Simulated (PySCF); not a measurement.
# HgH radical: EPR parameters

Wanted: EPR parameters for HgH radical (`[HgH]`).

Computed with PySCF 2.14.0 and routines of our own; the level stands in each step. Atoms count from 0.

**The experiment to reproduce.**

From Feng, Duignan, Autschbach, Electron-nucleus hyperfine coupling calculated from restricted active space wavefunctions and an exact two-component Hamiltonian: a(iso) of 199Hg (phase not stated) 7002 MHz.

The results are compared with them further down.

### 1 The starting structure

2 atoms, charge 0, multiplicity 2; geometry from: GFN2-xTB.

### 2 Relaxing the molecule at PBE0-D3(BJ)/def2-SVP

What the job is given:

```
{"job": {"xc": "PBE0", "basis": "def2-SVP", "d3": "d3bj", "grid": 1, "maxiter": 30, "shake": 0.01, "kind": "geom"}, "charge": 0, "multiplicity": 2}
Hg     1.099550    -0.029600     0.002730
H     -1.082060     0.000790    -0.014850
```

Launch:

```bash
$ OMP_NUM_THREADS=1 python heavy_run.py task.json out
```

One launch serves the whole session: the jobs run in the order shown.

Log:

```text
step   0  E = -154.01681617  max force = 0.009087
step   1  E = -154.02070731  max force = 0.008694
step   2  E = -154.02155003  max force = 0.007373
step   3  E = -154.02257899  max force = 0.001995
step   4  E = -154.02261030  max force = 0.000882
step   5  E = -154.02261941  max force = 0.000054
optimisation converged
```

Wall time 5.4 s (1 thread of Arm Neoverse V1, shared host); peak memory 0.25 GiB.

Step by step:

```tsv
step	energy from step 0 (eV)	largest force component (eV/Å)
0	0.0000	0.4673
1	-0.1059	0.4471
2	-0.1288	0.3791
3	-0.1568	0.1026
4	-0.1577	0.0454
5	-0.1579	0.0028
```

The bond:

```tsv
bond	before (Å)	after (Å)	change (Å)
Hg0–H1	2.182	1.803	-0.379
```

The final coordinates are the input of the step that follows.

```tsv
at the end point	value
point group (found at 0.08 Å tolerance)	Cinfv
rotational constants (GHz, main isotopes)	155.0, 155.0
dipole moment (D)	0.38
⟨S²⟩	0.760
```

### 3 EPR parameters: BP86/pcH-1 Hg:dyall-v2z (BP86), spin–orbit

What the job is given:

```
{"job": {"kind": "hepr", "xc": "BP86", "basis": {"default": "pcH-1", "Hg": "dyall-v2z"}, "rel": "so"}, "charge": 0, "multiplicity": 2}
Hg    -0.816443     0.336456    -0.100208
H      0.833827    -0.365281     0.088087
```

Method: BP86/pcH-1 Hg:dyall-v2z EPR parameters from three collinear SCF solutions, X2C with spin-orbit coupling, screened-nuclear two-electron part, Gaussian nuclei, gas phase.

Log:

```text
spin-free SCF
start: lowest of 5 solutions in x2c-SVPall, at 0.0000 0.0000 0.0000 0.0000 0.0000 Eh above it
final grid: 20784 points
cycle   1  E = -19628.8737415836  dE = -7.882e-01  |g| = 2.937e-01  |ddm| = 8.835e-01
cycle   2  E = -19628.8694507047  dE =  4.291e-03  |g| = 3.196e-01  |ddm| = 1.647e-01
cycle   3  E = -19628.8754285991  dE = -5.978e-03  |g| = 8.334e-02  |ddm| = 1.444e-01
cycle   4  E = -19628.8760241212  dE = -5.955e-04  |g| = 1.381e-02  |ddm| = 4.901e-02
cycle   5  E = -19628.8760702462  dE = -4.613e-05  |g| = 5.178e-03  |ddm| = 1.868e-02
cycle   6  E = -19628.8760800212  dE = -9.775e-06  |g| = 7.518e-04  |ddm| = 5.812e-03
cycle   7  E = -19628.8760801624  dE = -1.412e-07  |g| = 3.395e-05  |ddm| = 6.694e-04
cycle   8  E = -19628.8760801631  dE = -6.839e-10  |g| = 7.461e-06  |ddm| = 8.552e-05
converged SCF energy = -19628.8760801631
two-component SCF, magnetisation along principal axis 1
cycle   1  E = -19617.0631077709  dE = -1.962e+04  |FDS-SDF| = 5.764e+02
cycle   2  E = -19649.6558459796  dE = -3.259e+01  |FDS-SDF| = 9.535e-01
cycle   3  E = -19649.6560617340  dE = -2.158e-04  |FDS-SDF| = 1.938e-01
cycle   4  E = -19649.6557666133  dE =  2.951e-04  |FDS-SDF| = 1.744e-01
cycle   5  E = -19649.6564793454  dE = -7.127e-04  |FDS-SDF| = 2.560e-02
cycle   6  E = -19649.6565260210  dE = -4.668e-05  |FDS-SDF| = 6.241e-03
cycle   7  E = -19649.6565316698  dE = -5.649e-06  |FDS-SDF| = 1.495e-03
cycle   8  E = -19649.6565320784  dE = -4.086e-07  |FDS-SDF| = 7.995e-05
cycle   9  E = -19649.6565320798  dE = -1.353e-09  |FDS-SDF| = 1.904e-05
converged, E = -19649.6565320798
two-component SCF, magnetisation along principal axis 2
cycle   1  E = -19617.0631077706  dE = -1.962e+04  |FDS-SDF| = 5.764e+02
cycle   2  E = -19649.6558505955  dE = -3.259e+01  |FDS-SDF| = 9.535e-01
cycle   3  E = -19649.6560644034  dE = -2.138e-04  |FDS-SDF| = 1.939e-01
cycle   4  E = -19649.6557648392  dE =  2.996e-04  |FDS-SDF| = 1.748e-01
cycle   5  E = -19649.6564841466  dE = -7.193e-04  |FDS-SDF| = 2.566e-02
cycle   6  E = -19649.6565312874  dE = -4.714e-05  |FDS-SDF| = 6.248e-03
cycle   7  E = -19649.6565369823  dE = -5.695e-06  |FDS-SDF| = 1.501e-03
cycle   8  E = -19649.6565373936  dE = -4.113e-07  |FDS-SDF| = 8.123e-05
cycle   9  E = -19649.6565373950  dE = -1.419e-09  |FDS-SDF| = 1.920e-05
converged, E = -19649.6565373950
two-component SCF, magnetisation along principal axis 3
cycle   1  E = -19617.0631077707  dE = -1.962e+04  |FDS-SDF| = 5.764e+02
cycle   2  E = -19649.6558505953  dE = -3.259e+01  |FDS-SDF| = 9.535e-01
cycle   3  E = -19649.6560644033  dE = -2.138e-04  |FDS-SDF| = 1.939e-01
cycle   4  E = -19649.6557648389  dE =  2.996e-04  |FDS-SDF| = 1.748e-01
cycle   5  E = -19649.6564840266  dE = -7.192e-04  |FDS-SDF| = 2.566e-02
cycle   6  E = -19649.6565312870  dE = -4.726e-05  |FDS-SDF| = 6.248e-03
cycle   7  E = -19649.6565369819  dE = -5.695e-06  |FDS-SDF| = 1.501e-03
cycle   8  E = -19649.6565373934  dE = -4.115e-07  |FDS-SDF| = 8.122e-05
cycle   9  E = -19649.6565373949  dE = -1.546e-09  |FDS-SDF| = 1.920e-05
converged, E = -19649.6565373949

g tensor 1.81208 1.81208 1.98430   isotropic 1.86949

Hyperfine (MHz)
atom isotope      a_iso        A1        A2        A3
  0  199Hg     6615.62    6009.01    6009.01    7828.83
  1     1H      711.52     706.64     713.97     713.97

Field gradients (au) and densities at the nuclei (bohr^-3)
atom        Vxx        Vyy        Vzz        centre      nuclear mean
  0 Hg     2.4530     2.4530    -4.9060    2332061.661    2133700.771
  1 H     -0.0308    -0.0308     0.0615          0.359          0.359
without picture change
  0 Hg                          -7.0242                   6128057.924
```

Wall time 37 s (1 thread of Arm Neoverse V1, shared host); peak memory 0.54 GiB.

Key values:

```tsv
quantity	value
g(iso)	1.8695
```

Mulliken spin populations:

```tsv
atom	value (e)
Hg0	0.50
H1	0.50
```

### 4 EPR parameters: PBE/pcH-1 Hg:dyall-v2z (PBE), spin–orbit

What the job is given:

```
{"job": {"kind": "hepr", "xc": "PBE", "basis": {"default": "pcH-1", "Hg": "dyall-v2z"}, "rel": "so"}, "charge": 0, "multiplicity": 2}
Hg    -0.816443     0.336456    -0.100208
H      0.833827    -0.365281     0.088087
```

Level: PBE/pcH-1 Hg:dyall-v2z EPR parameters from three collinear SCF solutions, X2C with spin-orbit coupling, screened-nuclear two-electron part, Gaussian nuclei, gas phase.

Log:

```text
spin-free SCF
start: lowest of 4 solutions in x2c-SVPall, at 0.0000 0.0000 0.0000 0.0000 Eh above it
final grid: 20784 points
cycle   1  E = -19626.5756808574  dE = -7.879e-01  |g| = 1.967e+00  |ddm| = 8.778e-01
cycle   2  E = -19626.5717556900  dE =  3.925e-03  |g| = 3.003e-01  |ddm| = 1.632e-01
cycle   3  E = -19626.5622818068  dE =  9.474e-03  |g| = 4.578e-01  |ddm| = 2.858e-01
cycle   4  E = -19626.5777642238  dE = -1.548e-02  |g| = 1.367e-02  |ddm| = 1.879e-01
cycle   5  E = -19626.5778014890  dE = -3.727e-05  |g| = 5.764e-03  |ddm| = 1.839e-02
cycle   6  E = -19626.5778136880  dE = -1.220e-05  |g| = 3.765e-04  |ddm| = 6.361e-03
cycle   7  E = -19626.5778137159  dE = -2.792e-08  |g| = 1.236e-04  |ddm| = 4.140e-04
cycle   8  E = -19626.5778137204  dE = -4.446e-09  |g| = 6.552e-06  |ddm| = 1.399e-04
converged SCF energy = -19626.5778137204
two-component SCF, magnetisation along principal axis 1
cycle   1  E = -19614.7687191068  dE = -1.961e+04  |FDS-SDF| = 5.763e+02
cycle   2  E = -19647.3492694344  dE = -3.258e+01  |FDS-SDF| = 9.549e-01
cycle   3  E = -19647.3494862753  dE = -2.168e-04  |FDS-SDF| = 1.939e-01
cycle   4  E = -19647.3491944448  dE =  2.918e-04  |FDS-SDF| = 1.744e-01
cycle   5  E = -19647.3499058542  dE = -7.114e-04  |FDS-SDF| = 2.531e-02
cycle   6  E = -19647.3499504948  dE = -4.464e-05  |FDS-SDF| = 6.153e-03
cycle   7  E = -19647.3499562850  dE = -5.790e-06  |FDS-SDF| = 1.446e-03
cycle   8  E = -19647.3499566641  dE = -3.791e-07  |FDS-SDF| = 8.009e-05
cycle   9  E = -19647.3499566658  dE = -1.652e-09  |FDS-SDF| = 1.739e-05
converged, E = -19647.3499566658
two-component SCF, magnetisation along principal axis 2
cycle   1  E = -19614.7687191065  dE = -1.961e+04  |FDS-SDF| = 5.763e+02
cycle   2  E = -19647.3492738949  dE = -3.258e+01  |FDS-SDF| = 9.549e-01
cycle   3  E = -19647.3494889229  dE = -2.150e-04  |FDS-SDF| = 1.940e-01
cycle   4  E = -19647.3491930189  dE =  2.959e-04  |FDS-SDF| = 1.748e-01
cycle   5  E = -19647.3499105377  dE = -7.175e-04  |FDS-SDF| = 2.536e-02
cycle   6  E = -19647.3499555877  dE = -4.505e-05  |FDS-SDF| = 6.160e-03
cycle   7  E = -19647.3499614186  dE = -5.831e-06  |FDS-SDF| = 1.452e-03
cycle   8  E = -19647.3499618007  dE = -3.820e-07  |FDS-SDF| = 8.161e-05
cycle   9  E = -19647.3499618020  dE = -1.295e-09  |FDS-SDF| = 1.765e-05
converged, E = -19647.3499618020
two-component SCF, magnetisation along principal axis 3
cycle   1  E = -19614.7687191064  dE = -1.961e+04  |FDS-SDF| = 5.763e+02
cycle   2  E = -19647.3492738949  dE = -3.258e+01  |FDS-SDF| = 9.549e-01
cycle   3  E = -19647.3494889229  dE = -2.150e-04  |FDS-SDF| = 1.940e-01
cycle   4  E = -19647.3491930188  dE =  2.959e-04  |FDS-SDF| = 1.748e-01
cycle   5  E = -19647.3499105375  dE = -7.175e-04  |FDS-SDF| = 2.536e-02
cycle   6  E = -19647.3499555875  dE = -4.505e-05  |FDS-SDF| = 6.160e-03
cycle   7  E = -19647.3499614184  dE = -5.831e-06  |FDS-SDF| = 1.452e-03
cycle   8  E = -19647.3499618002  dE = -3.818e-07  |FDS-SDF| = 8.161e-05
cycle   9  E = -19647.3499618020  dE = -1.790e-09  |FDS-SDF| = 1.765e-05
converged, E = -19647.3499618020

g tensor 1.81556 1.81556 1.98506   isotropic 1.87206

Hyperfine (MHz)
atom isotope      a_iso        A1        A2        A3
  0  199Hg     6458.15    5868.01    5868.01    7638.42
  1     1H      716.12     710.99     718.69     718.69

Field gradients (au) and densities at the nuclei (bohr^-3)
atom        Vxx        Vyy        Vzz        centre      nuclear mean
  0 Hg     2.4346     2.4346    -4.8692    2330177.402    2131607.047
  1 H     -0.0306    -0.0306     0.0613          0.357          0.357
without picture change
  0 Hg                          -6.9841                   6123255.638
```

It took 35 s on 1 thread of Arm Neoverse V1, shared host; peak memory 0.54 GiB.

From this job:

```tsv
quantity	value
g(iso)	1.8721
```

### 5 EPR parameters: B3LYP/pcH-1 Hg:dyall-v2z (B3LYP), spin–orbit

What the job is given:

```
{"job": {"kind": "hepr", "xc": "B3LYP", "basis": {"default": "pcH-1", "Hg": "dyall-v2z"}, "rel": "so"}, "charge": 0, "multiplicity": 2}
Hg    -0.816443     0.336456    -0.100208
H      0.833827    -0.365281     0.088087
```

Level: B3LYP/pcH-1 Hg:dyall-v2z EPR parameters from three collinear SCF solutions, X2C with spin-orbit coupling, screened-nuclear two-electron part, Gaussian nuclei, gas phase.

Log:

```text
spin-free SCF
start: lowest of 5 solutions in x2c-SVPall, at 0.0000 0.0000 0.0000 0.0000 0.0000 Eh above it
final grid: 20784 points
cycle   1  E = -19626.7206527830  dE = -7.720e-01  |g| = 2.418e-01  |ddm| = 8.533e-01
cycle   2  E = -19626.7184775007  dE =  2.175e-03  |g| = 2.583e-01  |ddm| = 1.259e-01
cycle   3  E = -19626.7223161155  dE = -3.839e-03  |g| = 5.060e-02  |ddm| = 1.018e-01
cycle   4  E = -19626.7225078609  dE = -1.917e-04  |g| = 5.346e-03  |ddm| = 2.148e-02
cycle   5  E = -19626.7225121589  dE = -4.298e-06  |g| = 2.250e-03  |ddm| = 5.952e-03
cycle   6  E = -19626.7225137740  dE = -1.615e-06  |g| = 1.412e-04  |ddm| = 1.965e-03
cycle   7  E = -19626.7225137904  dE = -1.640e-08  |g| = 8.832e-05  |ddm| = 3.202e-04
cycle   8  E = -19626.7225137952  dE = -4.882e-09  |g| = 1.032e-05  |ddm| = 2.103e-04
converged SCF energy = -19626.7225137952
two-component SCF, magnetisation along principal axis 1
cycle   1  E = -19614.9161382162  dE = -1.961e+04  |FDS-SDF| = 5.761e+02
cycle   2  E = -19647.4756151637  dE = -3.256e+01  |FDS-SDF| = 1.590e+00
cycle   3  E = -19647.4792088107  dE = -3.594e-03  |FDS-SDF| = 1.566e-01
cycle   4  E = -19647.4790887037  dE =  1.201e-04  |FDS-SDF| = 1.464e-01
cycle   5  E = -19647.4795223201  dE = -4.336e-04  |FDS-SDF| = 2.047e-02
cycle   6  E = -19647.4795426672  dE = -2.035e-05  |FDS-SDF| = 4.175e-03
cycle   7  E = -19647.4795449301  dE = -2.263e-06  |FDS-SDF| = 5.346e-04
cycle   8  E = -19647.4795451713  dE = -2.412e-07  |FDS-SDF| = 3.106e-04
cycle   9  E = -19647.4795452206  dE = -4.928e-08  |FDS-SDF| = 9.061e-05
cycle  10  E = -19647.4795452280  dE = -7.436e-09  |FDS-SDF| = 1.786e-05
converged, E = -19647.4795452280
two-component SCF, magnetisation along principal axis 2
cycle   1  E = -19614.9161382161  dE = -1.961e+04  |FDS-SDF| = 5.761e+02
cycle   2  E = -19647.4756026752  dE = -3.256e+01  |FDS-SDF| = 1.590e+00
cycle   3  E = -19647.4791932553  dE = -3.591e-03  |FDS-SDF| = 1.566e-01
cycle   4  E = -19647.4790723974  dE =  1.209e-04  |FDS-SDF| = 1.465e-01
cycle   5  E = -19647.4795063153  dE = -4.339e-04  |FDS-SDF| = 2.047e-02
cycle   6  E = -19647.4795266171  dE = -2.030e-05  |FDS-SDF| = 4.172e-03
cycle   7  E = -19647.4795288694  dE = -2.252e-06  |FDS-SDF| = 5.349e-04
cycle   8  E = -19647.4795291076  dE = -2.382e-07  |FDS-SDF| = 3.095e-04
cycle   9  E = -19647.4795291584  dE = -5.090e-08  |FDS-SDF| = 9.381e-05
cycle  10  E = -19647.4795291668  dE = -8.335e-09  |FDS-SDF| = 1.894e-05
converged, E = -19647.4795291668
two-component SCF, magnetisation along principal axis 3
cycle   1  E = -19614.9161382164  dE = -1.961e+04  |FDS-SDF| = 5.761e+02
cycle   2  E = -19647.4756026748  dE = -3.256e+01  |FDS-SDF| = 1.590e+00
cycle   3  E = -19647.4791932551  dE = -3.591e-03  |FDS-SDF| = 1.566e-01
cycle   4  E = -19647.4790723974  dE =  1.209e-04  |FDS-SDF| = 1.465e-01
cycle   5  E = -19647.4795063152  dE = -4.339e-04  |FDS-SDF| = 2.047e-02
cycle   6  E = -19647.4795266170  dE = -2.030e-05  |FDS-SDF| = 4.172e-03
cycle   7  E = -19647.4795288691  dE = -2.252e-06  |FDS-SDF| = 5.349e-04
cycle   8  E = -19647.4795291075  dE = -2.384e-07  |FDS-SDF| = 3.095e-04
cycle   9  E = -19647.4795291579  dE = -5.043e-08  |FDS-SDF| = 9.381e-05
cycle  10  E = -19647.4795291662  dE = -8.240e-09  |FDS-SDF| = 1.894e-05
converged, E = -19647.4795291662

g tensor 1.81754 1.81754 1.98463   isotropic 1.87323

Hyperfine (MHz)
atom isotope      a_iso        A1        A2        A3
  0  199Hg     6823.12    6240.54    6240.54    7988.29
  1     1H      764.09     759.09     766.59     766.59

Field gradients (au) and densities at the nuclei (bohr^-3)
atom        Vxx        Vyy        Vzz        centre      nuclear mean
  0 Hg     2.6888     2.6888    -5.3777    2327752.348    2129573.382
  1 H     -0.0315    -0.0315     0.0631          0.366          0.366
without picture change
  0 Hg                          -7.6245                   6117178.778
```

Wall time 97 s (1 thread of Arm Neoverse V1, shared host); peak memory 0.8 GiB.

Key values:

```tsv
quantity	value
g(iso)	1.8732
```

### 6 EPR parameters: BHandHLYP/pcH-1 Hg:dyall-v2z (BHandHLYP), spin–orbit

What the job is given:

```
{"job": {"kind": "hepr", "xc": "BHandHLYP", "basis": {"default": "pcH-1", "Hg": "dyall-v2z"}, "rel": "so"}, "charge": 0, "multiplicity": 2}
Hg    -0.816443     0.336456    -0.100208
H      0.833827    -0.365281     0.088087
```

With the program's defaults for keys left out, this is: BHandHLYP/pcH-1 Hg:dyall-v2z EPR parameters from three collinear SCF solutions, X2C with spin-orbit coupling, screened-nuclear two-electron part, Gaussian nuclei, gas phase.

Log:

```text
spin-free SCF
start: lowest of 4 solutions in x2c-SVPall, at 0.0000 0.0000 0.0000 0.0000 Eh above it
final grid: 20784 points
cycle   1  E = -19625.9667958862  dE = -7.490e-01  |g| = 1.703e-01  |ddm| = 8.124e-01
cycle   2  E = -19625.9664374789  dE =  3.584e-04  |g| = 1.589e-01  |ddm| = 7.224e-02
cycle   3  E = -19625.9678204535  dE = -1.383e-03  |g| = 2.950e-02  |ddm| = 5.706e-02
cycle   4  E = -19625.9678715429  dE = -5.109e-05  |g| = 1.632e-03  |ddm| = 6.518e-03
cycle   5  E = -19625.9678726248  dE = -1.082e-06  |g| = 1.033e-03  |ddm| = 2.088e-03
cycle   6  E = -19625.9678730367  dE = -4.119e-07  |g| = 2.641e-04  |ddm| = 1.123e-03
cycle   7  E = -19625.9678731657  dE = -1.290e-07  |g| = 1.618e-04  |ddm| = 1.037e-03
cycle   8  E = -19625.9678731849  dE = -1.921e-08  |g| = 4.097e-05  |ddm| = 2.923e-04
cycle   9  E = -19625.9678731902  dE = -5.304e-09  |g| = 1.035e-05  |ddm| = 2.564e-04
converged SCF energy = -19625.9678731902
two-component SCF, magnetisation along principal axis 1
cycle   1  E = -19614.1692429017  dE = -1.961e+04  |FDS-SDF| = 5.757e+02
cycle   2  E = -19646.6707721089  dE = -3.250e+01  |FDS-SDF| = 3.456e+00
cycle   3  E = -19646.6890349725  dE = -1.826e-02  |FDS-SDF| = 1.353e-01
cycle   4  E = -19646.6893356023  dE = -3.006e-04  |FDS-SDF| = 9.727e-02
cycle   5  E = -19646.6895393161  dE = -2.037e-04  |FDS-SDF| = 1.737e-02
cycle   6  E = -19646.6895797963  dE = -4.048e-05  |FDS-SDF| = 4.303e-03
cycle   7  E = -19646.6895944508  dE = -1.465e-05  |FDS-SDF| = 2.102e-03
cycle   8  E = -19646.6896016985  dE = -7.248e-06  |FDS-SDF| = 8.155e-04
cycle   9  E = -19646.6896030393  dE = -1.341e-06  |FDS-SDF| = 2.194e-04
cycle  10  E = -19646.6896031043  dE = -6.494e-08  |FDS-SDF| = 9.579e-05
cycle  11  E = -19646.6896031126  dE = -8.346e-09  |FDS-SDF| = 5.242e-05
converged, E = -19646.6896031126
two-component SCF, magnetisation along principal axis 2
cycle   1  E = -19614.1692429016  dE = -1.961e+04  |FDS-SDF| = 5.757e+02
cycle   2  E = -19646.6707528403  dE = -3.250e+01  |FDS-SDF| = 3.456e+00
cycle   3  E = -19646.6889966376  dE = -1.824e-02  |FDS-SDF| = 1.353e-01
cycle   4  E = -19646.6892851655  dE = -2.885e-04  |FDS-SDF| = 9.725e-02
cycle   5  E = -19646.6894848377  dE = -1.997e-04  |FDS-SDF| = 1.728e-02
cycle   6  E = -19646.6895208312  dE = -3.599e-05  |FDS-SDF| = 4.123e-03
cycle   7  E = -19646.6895328131  dE = -1.198e-05  |FDS-SDF| = 1.925e-03
cycle   8  E = -19646.6895383778  dE = -5.565e-06  |FDS-SDF| = 7.327e-04
cycle   9  E = -19646.6895394489  dE = -1.071e-06  |FDS-SDF| = 2.070e-04
cycle  10  E = -19646.6895395090  dE = -6.007e-08  |FDS-SDF| = 9.533e-05
cycle  11  E = -19646.6895395189  dE = -9.917e-09  |FDS-SDF| = 5.444e-05
converged, E = -19646.6895395189
two-component SCF, magnetisation along principal axis 3
cycle   1  E = -19614.1692429016  dE = -1.961e+04  |FDS-SDF| = 5.757e+02
cycle   2  E = -19646.6707528403  dE = -3.250e+01  |FDS-SDF| = 3.456e+00
cycle   3  E = -19646.6889966372  dE = -1.824e-02  |FDS-SDF| = 1.353e-01
cycle   4  E = -19646.6892851654  dE = -2.885e-04  |FDS-SDF| = 9.725e-02
cycle   5  E = -19646.6894848373  dE = -1.997e-04  |FDS-SDF| = 1.728e-02
cycle   6  E = -19646.6895208309  dE = -3.599e-05  |FDS-SDF| = 4.123e-03
cycle   7  E = -19646.6895328130  dE = -1.198e-05  |FDS-SDF| = 1.925e-03
cycle   8  E = -19646.6895383775  dE = -5.565e-06  |FDS-SDF| = 7.327e-04
cycle   9  E = -19646.6895394485  dE = -1.071e-06  |FDS-SDF| = 2.070e-04
cycle  10  E = -19646.6895395089  dE = -6.037e-08  |FDS-SDF| = 9.533e-05
cycle  11  E = -19646.6895395188  dE = -9.917e-09  |FDS-SDF| = 5.444e-05
converged, E = -19646.6895395188

g tensor 1.82465 1.82465 1.98490   isotropic 1.87807

Hyperfine (MHz)
atom isotope      a_iso        A1        A2        A3
  0  199Hg     7254.56    6696.71    6696.71    8370.28
  1     1H      753.73     748.38     756.40     756.40

Field gradients (au) and densities at the nuclei (bohr^-3)
atom        Vxx        Vyy        Vzz        centre      nuclear mean
  0 Hg     3.2597     3.2597    -6.5194    2324510.906    2126409.005
  1 H     -0.0319    -0.0319     0.0637          0.358          0.358
without picture change
  0 Hg                          -9.1203                   6108953.507
```

Wall time 1.7 min (1 thread of Arm Neoverse V1, shared host); peak memory 0.8 GiB.

Key values:

```tsv
quantity	value
g(iso)	1.8781
```

### 7 Results

| quantity | value |
| --- | --- |
| point group | Cinfv |
| rotational constants (main isotopes) | 155.00, 155.00 GHz |
| g(iso) (step 3, BP86/pcH-1 Hg:dyall-v2z (BP86), spin–orbit) | 1.8695 |
| a(iso) (step 3, BP86/pcH-1 Hg:dyall-v2z (BP86), spin–orbit) | 199Hg Hg0 6615.6, 1H H1 711.5 MHz |
| g(iso) (step 4, PBE/pcH-1 Hg:dyall-v2z (PBE), spin–orbit) | 1.8721 |
| a(iso) (step 4, PBE/pcH-1 Hg:dyall-v2z (PBE), spin–orbit) | 199Hg Hg0 6458.1, 1H H1 716.1 MHz |
| g(iso) (step 5, B3LYP/pcH-1 Hg:dyall-v2z (B3LYP), spin–orbit) | 1.8732 |
| a(iso) (step 5, B3LYP/pcH-1 Hg:dyall-v2z (B3LYP), spin–orbit) | 199Hg Hg0 6823.1, 1H H1 764.1 MHz |
| g(iso) (step 6, BHandHLYP/pcH-1 Hg:dyall-v2z (BHandHLYP), spin–orbit) | 1.8781 |
| a(iso) (step 6, BHandHLYP/pcH-1 Hg:dyall-v2z (BHandHLYP), spin–orbit) | 199Hg Hg0 7254.6, 1H H1 753.7 MHz |

In words: Relaxing lowered the energy by 0.158 eV in 5 steps; the close pair that moved most is Hg0–H1, from 2.182 to 1.803 Å.

Measured a(iso) of 199Hg: 7002 MHz (Feng, Duignan, Autschbach, Electron-nucleus hyperfine coupling calculated from restricted active space wavefunctions and an exact two-component Hamiltonian); step 3, BP86/pcH-1 Hg:dyall-v2z (BP86), spin–orbit gives 6616 MHz.

Measured a(iso) of 199Hg: 7002 MHz (Feng, Duignan, Autschbach, Electron-nucleus hyperfine coupling calculated from restricted active space wavefunctions and an exact two-component Hamiltonian); step 4, PBE/pcH-1 Hg:dyall-v2z (PBE), spin–orbit gives 6458 MHz.

Measured a(iso) of 199Hg: 7002 MHz (Feng, Duignan, Autschbach, Electron-nucleus hyperfine coupling calculated from restricted active space wavefunctions and an exact two-component Hamiltonian); step 5, B3LYP/pcH-1 Hg:dyall-v2z (B3LYP), spin–orbit gives 6823 MHz.

Measured a(iso) of 199Hg: 7002 MHz (Feng, Duignan, Autschbach, Electron-nucleus hyperfine coupling calculated from restricted active space wavefunctions and an exact two-component Hamiltonian); step 6, BHandHLYP/pcH-1 Hg:dyall-v2z (BHandHLYP), spin–orbit gives 7255 MHz.
